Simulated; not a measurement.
# C₇H₁₈AgPS: a spread of methods and bases, part 2 of 2

Gaussian basis; the settings change from run to run. The steps go on from the part before.

**6. PBE0/ANO-RCC-VTZP**

This run has charge +1, multiplicity 2.

Input file in.yaml:

```yaml
crystal:
  periodic: [false, false, false]
  atoms:
    - {symbol: C, position_ang: [-1.151053, -0.108282, -2.400649]}
    - {symbol: C, position_ang: [-0.827996, 0.830996, -1.249145]}
    - {symbol: P, position_ang: [-0.427210, -0.061381, 0.297423]}
    - {symbol: C, position_ang: [-1.983097, -0.904407, 0.772962]}
    - {symbol: C, position_ang: [-3.237859, -0.049029, 0.834149]}
    - {symbol: C, position_ang: [-0.238047, 1.275329, 1.532804]}
    - {symbol: C, position_ang: [1.062038, 2.047757, 1.365610]}
    - {symbol: Ag, position_ang: [1.416447, -1.506844, 0.115441]}
    - {symbol: S, position_ang: [3.193272, -2.991481, -0.049430]}
    - {symbol: C, position_ang: [4.587417, -1.976773, -0.633573]}
    - {symbol: H, position_ang: [-0.336373, -0.816450, -2.570020]}
    - {symbol: H, position_ang: [-1.308009, 0.452827, -3.323878]}
    - {symbol: H, position_ang: [-2.058353, -0.685425, -2.208357]}
    - {symbol: H, position_ang: [0.051881, 1.433808, -1.490657]}
    - {symbol: H, position_ang: [-1.650171, 1.528790, -1.061349]}
    - {symbol: H, position_ang: [-1.778505, -1.371668, 1.741282]}
    - {symbol: H, position_ang: [-2.108377, -1.732570, 0.069648]}
    - {symbol: H, position_ang: [-3.476591, 0.390577, -0.136456]}
    - {symbol: H, position_ang: [-4.095073, -0.654625, 1.136472]}
    - {symbol: H, position_ang: [-3.141917, 0.763989, 1.556290]}
    - {symbol: H, position_ang: [-1.100599, 1.946402, 1.477612]}
    - {symbol: H, position_ang: [-0.266332, 0.791512, 2.514124]}
    - {symbol: H, position_ang: [1.104235, 2.565447, 0.404915]}
    - {symbol: H, position_ang: [1.165072, 2.801533, 2.148697]}
    - {symbol: H, position_ang: [1.924455, 1.379692, 1.423049]}
    - {symbol: H, position_ang: [5.455906, -2.631710, -0.726146]}
    - {symbol: H, position_ang: [4.835936, -1.181762, 0.070546]}
    - {symbol: H, position_ang: [4.388891, -1.536291, -1.611354]}
basis:
  gaussian: {orbitals: ANO-RCC-VTZP}
total_charge: 1
magnetization: {spin_polarized: true, initial_magnetization: 1}
hamiltonian: {xc: {name: PBE0}}
output: {forces: true}
```

Run with:

```sh
dft run in.yaml --threads 11 --pin off --events-out ev --progress --plain --max-ram 166912MiB --backend cuda --devices 0, --max-vram 75GiB
```

Standard output:

```text
Functional definition: PBE0
  name "PBE0"
  cite "Adamo & Barone, J. Chem. Phys. 110, 6158 (1999) doi:10.1063/1.478522"
  cite "Perdew, Burke & Ernzerhof, Phys. Rev. Lett. 77, 3865 (1996) doi:10.1103/PhysRevLett.77.3865"
  parent pbe
  parameter a = 0.25
  parameter kappa = 0.804
  parameter beta = 0.06672455060314922
  exchange = (1 - a)*pbe_x(kappa = kappa, mu = beta*pi^2/3) + a*exact_x
  correlation = pbe_c(beta = beta)
4136 factors; their error is unknown
mean field evaluation 1: about -172315.8627 eV, gradient 8.1e1 eV
mean field evaluation 2: about -172280.6435 eV, gradient 1.2e2 eV
mean field evaluation 4: about -172344.1378 eV, gradient 5.4e0 eV
mean field evaluation 8: about -172344.2800 eV, gradient 4.0e-1 eV
mean field evaluation 16: about -172344.5901 eV, gradient 2.8e-3 eV
mean field evaluation 32: about -172344.4604 eV, gradient 1.1e0 eV
mean field -172344.59008130 eV, -6333.5468661288 hartree, gradient 9.2e-6 eV, S^2 0.755771; 2 other end points of the search recorded, 0 dependent functions left out
the calculation of the forces begins
reference -172344.59015859 eV, -6333.5468689692 hartree; 69, 68 occupied and 529, 530 virtual orbitals, 4136 factors
Total energy: -172344.59015859 eV, -6333.5468689692 hartree
Relativity: scalar
Atom 0 at    -1.151053    -0.108282    -2.400649 Å, force    -0.073678    -0.027839    -0.033652 eV/Å
Atom 1 at    -0.827996     0.830996    -1.249145 Å, force     0.227772    -0.054579    -0.175767 eV/Å
Atom 2 at    -0.427210    -0.061381     0.297423 Å, force    -0.930350     0.723014     0.082955 eV/Å
Atom 3 at    -1.983097    -0.904407     0.772962 Å, force     0.104807    -0.336066     0.043096 eV/Å
Atom 4 at    -3.237859    -0.049029     0.834149 Å, force    -0.000012     0.161805    -0.033971 eV/Å
Atom 5 at    -0.238047     1.275329     1.532804 Å, force     0.241631    -0.080623     0.156195 eV/Å
Atom 6 at     1.062038     2.047757     1.365610 Å, force     0.009868     0.080828    -0.034639 eV/Å
Atom 7 at     1.416447    -1.506844     0.115441 Å, force    -0.150540     0.094974     0.026160 eV/Å
Atom 8 at     3.193272    -2.991481    -0.049430 Å, force     0.843408     0.212114    -0.269726 eV/Å
Atom 9 at     4.587417    -1.976773    -0.633573 Å, force     0.321570    -0.619039     0.050802 eV/Å
Atom 10 at    -0.336373    -0.816450    -2.570020 Å, force    -0.016293     0.007789    -0.066675 eV/Å
Atom 11 at    -1.308009     0.452827    -3.323878 Å, force     0.023246    -0.038261     0.053127 eV/Å
Atom 12 at    -2.058353    -0.685425    -2.208357 Å, force     0.037211     0.027803    -0.029256 eV/Å
Atom 13 at     0.051881     1.433808    -1.490657 Å, force    -0.047441     0.024926    -0.009478 eV/Å
Atom 14 at    -1.650171     1.528790    -1.061349 Å, force     0.067716    -0.086470     0.089024 eV/Å
Atom 15 at    -1.778505    -1.371668     1.741282 Å, force    -0.033219     0.005465    -0.003821 eV/Å
Atom 16 at    -2.108377    -1.732570     0.069648 Å, force    -0.037037     0.005766     0.016466 eV/Å
Atom 17 at    -3.476591     0.390577    -0.136456 Å, force    -0.013636    -0.030556     0.044046 eV/Å
Atom 18 at    -4.095073    -0.654625     1.136472 Å, force     0.091290    -0.002153    -0.016719 eV/Å
Atom 19 at    -3.141917     0.763989     1.556290 Å, force    -0.024899    -0.047194    -0.018911 eV/Å
Atom 20 at    -1.100599     1.946402     1.477612 Å, force     0.030170    -0.120154    -0.070635 eV/Å
Atom 21 at    -0.266332     0.791512     2.514124 Å, force    -0.024795     0.043890    -0.010160 eV/Å
Atom 22 at     1.104235     2.565447     0.404915 Å, force     0.005731     0.004288     0.048175 eV/Å
Atom 23 at     1.165072     2.801533     2.148697 Å, force     0.006392    -0.055037    -0.044020 eV/Å
Atom 24 at     1.924455     1.379692     1.423049 Å, force     0.027455     0.046005     0.042398 eV/Å
Atom 25 at     5.455906    -2.631710    -0.726146 Å, force    -0.110978     0.014527     0.024474 eV/Å
Atom 26 at     4.835936    -1.181762     0.070546 Å, force    -0.281897     0.027006     0.092699 eV/Å
Atom 27 at     4.388891    -1.536291    -1.611354 Å, force    -0.293493     0.017771     0.047813 eV/Å
Dipole moment:     0.395133     0.103017    -0.092387 e Å
```

It took 14 s on 1 × H100 with 11 threads of AMD EPYC 7R13, shared host; peak host memory 2.7 GiB.

Largest force 1.181 eV/Å, ⟨S²⟩ 0.756.

**7. BLYP/STO-3G**

Set apart from the defaults: multiplicity 3, D3(BJ) dispersion.

Edit in.yaml of step 6 so:

```diff
@@ -32,6 +32,4 @@
 basis:
-  gaussian: {orbitals: ANO-RCC-VTZP}
-total_charge: 1
-magnetization: {spin_polarized: true, initial_magnetization: 1}
-hamiltonian: {xc: {name: PBE0}}
-output: {forces: true}
+  gaussian: {orbitals: STO-3G}
+magnetization: {spin_polarized: true, initial_magnetization: 2}
+hamiltonian: {xc: {name: BLYP}, dispersion: d3bj}
```

Run with:

```sh
dft run in.yaml --threads 11 --pin off --events-out ev --progress --plain --max-ram 166912MiB --backend cpu
```

Standard output:

```text
Functional definition: BLYP
  name "BLYP"
  cite "Becke, Phys. Rev. A 38, 3098 (1988) doi:10.1103/PhysRevA.38.3098"
  cite "Lee, Yang & Parr, Phys. Rev. B 37, 785 (1988) doi:10.1103/PhysRevB.37.785"
  parameter beta = 0.0042
  parameter a = 0.04918
  parameter b = 0.132
  parameter c = 0.2533
  parameter d = 0.349
  exchange = b88_x(beta = beta)
  correlation = lyp_c(a = a, b = b, c = c, d = d)
1297 factors; integrals over basis functions are off by at most 4.0e-4 eV
mean field evaluation 1: about -167446.7252 eV, gradient 1.8e1 eV
mean field evaluation 2: about -167431.5892 eV, gradient 4.0e1 eV
mean field evaluation 4: about -167449.6440 eV, gradient 5.9e0 eV
mean field evaluation 8: about -167447.7491 eV, gradient 1.5e1 eV
mean field evaluation 16: about -167449.7807 eV, gradient 8.1e-3 eV
mean field evaluation 32: about -167449.7807 eV, gradient 9.9e-6 eV
mean field evaluation 64: about -167449.7765 eV, gradient 1.5e-1 eV
mean field evaluation 96: about -167449.7770 eV, gradient 5.7e-6 eV
mean field evaluation 128: about -167449.7688 eV, gradient 1.3e-1 eV
mean field -167449.78069234 eV, -6153.6659389054 hartree, gradient 9.9e-6 eV, S^2 2.001814; 10 other end points of the search recorded, 0 dependent functions left out
reference -167449.78114273 eV, -6153.6659554570 hartree; 70, 68 occupied and 28, 30 virtual orbitals, 1297 factors
Total energy: -167451.65931683 eV, -6153.7349770823 hartree
```

Run time: 12 s. Hardware: 11 threads of AMD EPYC 7R13, shared host; peak memory 0.34 GiB.

⟨S²⟩ 2.002.

**8. r2SCAN/STO-3G**

Options: multiplicity 3, atoms shaken by 0.03 Å, D3(BJ) dispersion.

Input file in.yaml:

```yaml
crystal:
  periodic: [false, false, false]
  atoms:
    - {symbol: C, position_ang: [-1.135507, -0.056929, -2.352040]}
    - {symbol: C, position_ang: [-0.801311, 0.866642, -1.195203]}
    - {symbol: P, position_ang: [-0.419768, -0.023135, 0.298354]}
    - {symbol: C, position_ang: [-1.938911, -0.917639, 0.802216]}
    - {symbol: C, position_ang: [-3.285351, -0.021293, 0.872016]}
    - {symbol: C, position_ang: [-0.219242, 1.304768, 1.560219]}
    - {symbol: C, position_ang: [1.077008, 2.069989, 1.402091]}
    - {symbol: Ag, position_ang: [1.414598, -1.513709, 0.162505]}
    - {symbol: S, position_ang: [3.140364, -2.972691, -0.075621]}
    - {symbol: C, position_ang: [4.614428, -2.008057, -0.627939]}
    - {symbol: H, position_ang: [-0.340619, -0.840565, -2.619314]}
    - {symbol: H, position_ang: [-1.342462, 0.383471, -3.333531]}
    - {symbol: H, position_ang: [-2.054904, -0.749023, -2.247761]}
    - {symbol: H, position_ang: [0.050534, 1.444351, -1.499042]}
    - {symbol: H, position_ang: [-1.657223, 1.559725, -1.092124]}
    - {symbol: H, position_ang: [-1.790639, -1.411162, 1.711555]}
    - {symbol: H, position_ang: [-2.127068, -1.757600, 0.084059]}
    - {symbol: H, position_ang: [-3.429818, 0.414954, -0.062048]}
    - {symbol: H, position_ang: [-4.125632, -0.623806, 1.087989]}
    - {symbol: H, position_ang: [-3.129725, 0.772548, 1.598777]}
    - {symbol: H, position_ang: [-1.122914, 1.942546, 1.506230]}
    - {symbol: H, position_ang: [-0.281625, 0.764600, 2.547655]}
    - {symbol: H, position_ang: [1.089260, 2.596863, 0.416153]}
    - {symbol: H, position_ang: [1.131389, 2.737442, 2.144571]}
    - {symbol: H, position_ang: [1.936349, 1.370841, 1.422993]}
    - {symbol: H, position_ang: [5.422906, -2.654419, -0.721502]}
    - {symbol: H, position_ang: [4.848323, -1.144483, 0.165210]}
    - {symbol: H, position_ang: [4.373123, -1.469515, -1.634596]}
basis:
  gaussian: {orbitals: STO-3G}
magnetization: {spin_polarized: true, initial_magnetization: 2}
hamiltonian: {xc: {name: r2SCAN}, dispersion: d3bj}
```

Same command.

Standard output:

```text
Warning: the engine holds no damping parameters fitted to this dispersion correction and functional, so the run takes those fitted to r2scan beside the three-body term, which d3bj leaves out (hamiltonian.dispersion, under Limitations)
Functional definition: r2SCAN
  name "r2SCAN"
  cite "Furness, Kaplan, Ning, Perdew & Sun, J. Phys. Chem. Lett. 11, 8208 (2020) doi:10.1021/acs.jpclett.0c02405"
  cite "Furness, Kaplan, Ning, Perdew & Sun, J. Phys. Chem. Lett. 11, 9248 (2020) doi:10.1021/acs.jpclett.0c03077"
  parent r2scan
  parameter k0 = 0.174
  parameter k1 = 0.065
  parameter a1 = 4.9479
  exchange = r2scan_x(k0 = k0, k1 = k1, a1 = a1)
  correlation = r2scan_c
1292 factors; integrals over basis functions are off by at most 4.2e-4 eV
mean field evaluation 1: about -167457.4504 eV, gradient 1.6e1 eV
mean field evaluation 2: about -167449.2579 eV, gradient 3.1e1 eV
mean field evaluation 4: about -167459.2712 eV, gradient 6.8e0 eV
mean field evaluation 8: about -167459.4928 eV, gradient 8.2e-1 eV
mean field evaluation 16: about -167459.5016 eV, gradient 7.0e-3 eV
mean field evaluation 32: about -167459.5017 eV, gradient 2.4e-3 eV
mean field evaluation 64: about -167457.8633 eV, gradient 6.6e0 eV
mean field evaluation 96: about -167459.4918 eV, gradient 2.4e-1 eV
mean field evaluation 128: about -167459.4661 eV, gradient 1.8e-1 eV
mean field -167459.50166167 eV, -6154.0231779392 hartree, gradient 8.8e-6 eV, S^2 2.007522; 10 other end points of the search recorded, 0 dependent functions left out
reference -167459.50167399 eV, -6154.0231783922 hartree; 70, 68 occupied and 28, 30 virtual orbitals, 1292 factors
Total energy: -167459.78611831 eV, -6154.0336315280 hartree
```

Wall time 23 s (11 threads of AMD EPYC 7R13, shared host); peak memory 0.53 GiB.

⟨S²⟩ 2.008.

**9. RPBE/STO-3G**

Set apart from the defaults: charge -1, multiplicity 2, atoms shaken by 0.03 Å, D3(BJ) with three-body dispersion.

Input file in.yaml:

```yaml
crystal:
  periodic: [false, false, false]
  atoms:
    - {symbol: C, position_ang: [-1.156976, -0.155490, -2.411439]}
    - {symbol: C, position_ang: [-0.840692, 0.806956, -1.254048]}
    - {symbol: P, position_ang: [-0.407417, -0.057942, 0.283374]}
    - {symbol: C, position_ang: [-1.982684, -0.898198, 0.778278]}
    - {symbol: C, position_ang: [-3.220911, -0.047111, 0.806419]}
    - {symbol: C, position_ang: [-0.275609, 1.278300, 1.481814]}
    - {symbol: C, position_ang: [1.044705, 2.042956, 1.368821]}
    - {symbol: Ag, position_ang: [1.422346, -1.509077, 0.131847]}
    - {symbol: S, position_ang: [3.168290, -2.953349, -0.036286]}
    - {symbol: C, position_ang: [4.600618, -1.932823, -0.603713]}
    - {symbol: H, position_ang: [-0.316117, -0.866024, -2.569462]}
    - {symbol: H, position_ang: [-1.326575, 0.448965, -3.295205]}
    - {symbol: H, position_ang: [-2.029247, -0.648569, -2.200500]}
    - {symbol: H, position_ang: [0.036904, 1.421468, -1.481549]}
    - {symbol: H, position_ang: [-1.645986, 1.525419, -1.093375]}
    - {symbol: H, position_ang: [-1.783915, -1.405916, 1.719468]}
    - {symbol: H, position_ang: [-2.140478, -1.761979, 0.033916]}
    - {symbol: H, position_ang: [-3.493774, 0.360795, -0.146861]}
    - {symbol: H, position_ang: [-4.085237, -0.675726, 1.103049]}
    - {symbol: H, position_ang: [-3.156688, 0.764478, 1.605572]}
    - {symbol: H, position_ang: [-1.101811, 1.946508, 1.499147]}
    - {symbol: H, position_ang: [-0.340296, 0.748189, 2.430398]}
    - {symbol: H, position_ang: [1.083309, 2.548500, 0.442589]}
    - {symbol: H, position_ang: [1.148135, 2.794676, 2.156117]}
    - {symbol: H, position_ang: [1.910742, 1.331320, 1.427949]}
    - {symbol: H, position_ang: [5.465683, -2.584919, -0.696356]}
    - {symbol: H, position_ang: [4.867065, -1.199868, 0.017345]}
    - {symbol: H, position_ang: [4.415827, -1.539890, -1.579317]}
basis:
  gaussian: {orbitals: STO-3G}
total_charge: -1
magnetization: {spin_polarized: true, initial_magnetization: 1}
hamiltonian: {xc: {name: RPBE}, dispersion: d3bjatm}
```

The command is unchanged.

Standard output:

```text
Functional definition: RPBE
  name "RPBE"
  cite "Hammer, Hansen & Nørskov, Phys. Rev. B 59, 7413 (1999) doi:10.1103/PhysRevB.59.7413"
  cite "Perdew, Burke & Ernzerhof, Phys. Rev. Lett. 77, 3865 (1996) doi:10.1103/PhysRevLett.77.3865"
  parameter kappa = 0.804
  parameter beta = 0.06672455060314922
  exchange = rpbe_x(kappa = kappa, mu = beta*pi^2/3)
  correlation = pbe_c(beta = beta)
1297 factors; integrals over basis functions are off by at most 4.4e-4 eV
mean field evaluation 1: about -167448.0014 eV, gradient 2.0e1 eV
mean field evaluation 2: about -167201.0702 eV, gradient 1.6e2 eV
mean field evaluation 4: about -167450.2275 eV, gradient 1.1e1 eV
mean field evaluation 8: about -167451.0035 eV, gradient 3.5e-1 eV
mean field evaluation 16: about -167451.0051 eV, gradient 2.0e-3 eV
mean field evaluation 32: about -167446.5042 eV, gradient 1.8e1 eV
mean field evaluation 64: about -167450.9830 eV, gradient 8.8e-1 eV
mean field evaluation 96: about -167450.4463 eV, gradient 2.7e0 eV
mean field -167451.00509692 eV, -6153.7109349439 hartree, gradient 1.2e-5 eV, S^2 0.764274; 10 other end points of the search recorded, 0 dependent functions left out
reference -167451.00513863 eV, -6153.7109364769 hartree; 70, 69 occupied and 28, 29 virtual orbitals, 1297 factors
Total energy: -167455.25345666 eV, -6153.8670592849 hartree
```

Run time: 6 s. Hardware: 11 threads of AMD EPYC 7R13, shared host; peak memory 0.31 GiB.

⟨S²⟩ 0.764.

**10. All runs side by side**

| level | charge | multiplicity | geometry | functions | energy (eV) | time |
| --- | --- | --- | --- | --- | --- | --- |
| wB97X/def2-mTZVPP | 1 | 2 | shaken | 310 | -31650.661 | 7 s |
| revPBE0/def2-mTZVP | 0 | 1 | relaxed | 264 | -31675.472 | 3.7 s |
| r2SCANh/ANO-RCC-VTZP | 0 | 3 | scaled | 598 | -172361.718 | 28 s |
| rPW86-PBE/ANO-RCC-VTZP | -1 | 2 | shaken | 598 | -172429.483 | 28 s |
| PBE0/ANO-RCC-VTZP | 1 | 2 | relaxed | 598 | -172344.590 | 14 s |
| BLYP/STO-3G | 0 | 3 | relaxed | 98 | -167451.659 | 12 s |
| r2SCAN/STO-3G | 0 | 3 | shaken | 98 | -167459.786 | 23 s |
| RPBE/STO-3G | -1 | 2 | shaken | 98 | -167455.253 | 6 s |

**11. What came out**

The summary covers parts 1 to 2.

```
quantity                         value
    runs                             8
quickest     revPBE0/def2-mTZVP, 3.7 s
 slowest  rPW86-PBE/ANO-RCC-VTZP, 28 s
```

In words: The runs differ in state or geometry as well as level, so their energies can't be set against each other. Run time spans a factor of 8, from revPBE0/def2-mTZVP to rPW86-PBE/ANO-RCC-VTZP. The jobs differ in tasks and options as well as level.
